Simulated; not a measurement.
# TiPd (Pmma): check of PAW against all-electron LAPW, by script

How well does PAW follow the all-electron answer for TiPd (Pmma)? Aim: a check of PAW against all-electron LAPW, for TiPd (Pmma), run from a script.

Program: the Python package of the program. The levels of theory stand in the script. These are calculated values, not measurements.

## 1. Starting point

Symmetry: Pmma, No. 51, orthorhombic system. The conventional cell has a = 4.570 Å, b = 2.775 Å, c = 4.876 Å, α = 90.00°, β = 90.00°, γ = 90.00°. Ti (site symmetry mm2) is surrounded by 8 Pd at 2.73 to 2.87 Å and 4 Ti at 2.78 to 3.02 Å. Around Pd (site symmetry mm2) lie 8 Ti at 2.73 to 2.87 Å and 4 Pd at 2.78 to 2.92 Å.

The script holds or builds the structure itself.

## 2. Script

paw_lapw.py

```python
import dft
import numpy as np
import pandas as pd


def count_gap(report):
    # lowest empty less highest filled band, counting bands; zero where they overlap
    return max(report.get('gap_by_band_count_ev') or 0.0, 0.0)

lattice = dft.Lattice.of(
    [4.57045, 0.0, 0.0],
    [0.0, 2.77509, 0.0],
    [0.0, 0.0, 4.87578],
)
sites = [
    ('Ti', [0.25, 0.0, 0.70248]),
    ('Ti', [0.75, 0.0, 0.29752]),
    ('Pd', [0.25, 0.5, 0.1866]),
    ('Pd', [0.75, 0.5, 0.8134]),
]
tipd = dft.Crystal(lattice=lattice)
for symbol, position in sites:
    tipd = tipd.atom(symbol, position)

job = (
    tipd.calculation()
    .functional(dft.Functional.PBESOL)
    .kpoints(spacing=0.26)
    .occupations('fermi_dirac')
    .stress()
    .forces()
    .band_table()
)
variants = {
    'PAW': job.pseudopotentials('paw'),
    'LAPW': job.pseudopotentials('all_electron', lapw=True),
}
rows = []
for label, variant in variants.items():
    rep = variant.run(threads=1, backend='cpu').report
    levels = np.array(rep['eigenvalues_ev'][0]) - rep['fermi_energy_ev']
    print(label, 'levels at the first k-point near E_F:', np.round(levels[np.abs(levels) < 5], 3))
    rows.append((label, rep['n_electrons'], np.trace(rep['stress_gpa']) / 3, float(np.abs(rep['forces_ev_ang']).max()), count_gap(rep)))
print(pd.DataFrame(rows, columns=['treatment', 'electrons in bands', 'P GPa', 'max force component eV/A', 'gap by band count eV']).round(4).to_string(index=False))
```

## 3. The calls as engine input

The engine receives this input (first run):

```yaml
crystal:
  lattice:
    - [4.57045, 0.0, 0.0]
    - [0.0, 2.77509, 0.0]
    - [0.0, 0.0, 4.87578]
  atoms:
    - { symbol: Ti, position: [0.25, 0.0, 0.70248] }
    - { symbol: Ti, position: [0.75, 0.0, 0.29752] }
    - { symbol: Pd, position: [0.25, 0.5, 0.1866] }
    - { symbol: Pd, position: [0.75, 0.5, 0.8134] }
kpoints:
  mp_grid:
    kspacing: 0.26
hamiltonian:
  xc: pbesol
  pseudopotentials:
    kind: paw
scf:
  occupations:
    method: fermi_dirac
output:
  forces: true
  stress: true
  eigenvalues: true
```

## 4. Running it

The run is started by

```
python paw_lapw.py
```

What it wrote:

```text
DeckWarning: basis.ecutwfc = 420 eV, auto-derived from the records' recommended cutoffs: set by Ti (normal level)
PAW levels at the first k-point near E_F: [-3.292 -2.984 -2.797 -2.428 -2.345 -2.332 -1.784 -0.676 -0.243 -0.068
  0.289  0.508  1.919  2.501  2.554]
LAPW levels at the first k-point near E_F: [-3.292 -2.985 -2.798 -2.428 -2.345 -2.331 -1.785 -0.676 -0.243 -0.068
  0.289  0.509  1.92   2.5    2.553  2.669  2.77 ]
treatment  electrons in bands   P GPa  max force component eV/A  gap by band count eV
      PAW                60.0 -3.7638                    0.0103                   0.0
     LAPW                80.0 -3.7802                    0.0101                   0.0
```

(Warnings from the package without file and line.)

Wall time 1.8 min (1 thread of Arm Neoverse V2, shared host); peak memory 0.94 GiB.

## 5. What changed from run to run

The engine's inputs for the other runs:

Run 2, against run 1:

```diff
@@ -17 +17,2 @@
-    kind: paw
+    kind: all_electron
+    lapw: {}
```

## 6. What each run gave

One row for each of the 2 runs:

```csv
run,potentials,energy (eV/atom),pressure (GPa),SCF cycles,CPU time (s)
1,paw,-4690.8614,-3.76,7,6.7
2,all_electron,-80224.6226,-3.78,14,98
```

Energies are free energies F = E - TS of the smeared occupations. Totals hang on method, basis and potentials, so only like runs compare.

## 7. Outcome

```
              quantity     value
         runs compared         2
difference in pressure  0.02 GPa
```

PAW gives -3.764 GPa and LAPW -3.780 GPa, 0.016 GPa apart. They took 6.7 and 98.1 s of processor time. Reading the output:
- The computed bands are complete only to about 1.7 eV above the Fermi level.
- The mesh is modest for a metal, so energies can be off by several to tens of meV an atom and pressures by half a GPa or more; differences at equal mesh fare better.
- This cell is a computed structure, which may not be the phase found in nature.
- Pressure is positive in compression; the treatments may keep other shells as core, so totals and counts of electrons can differ.
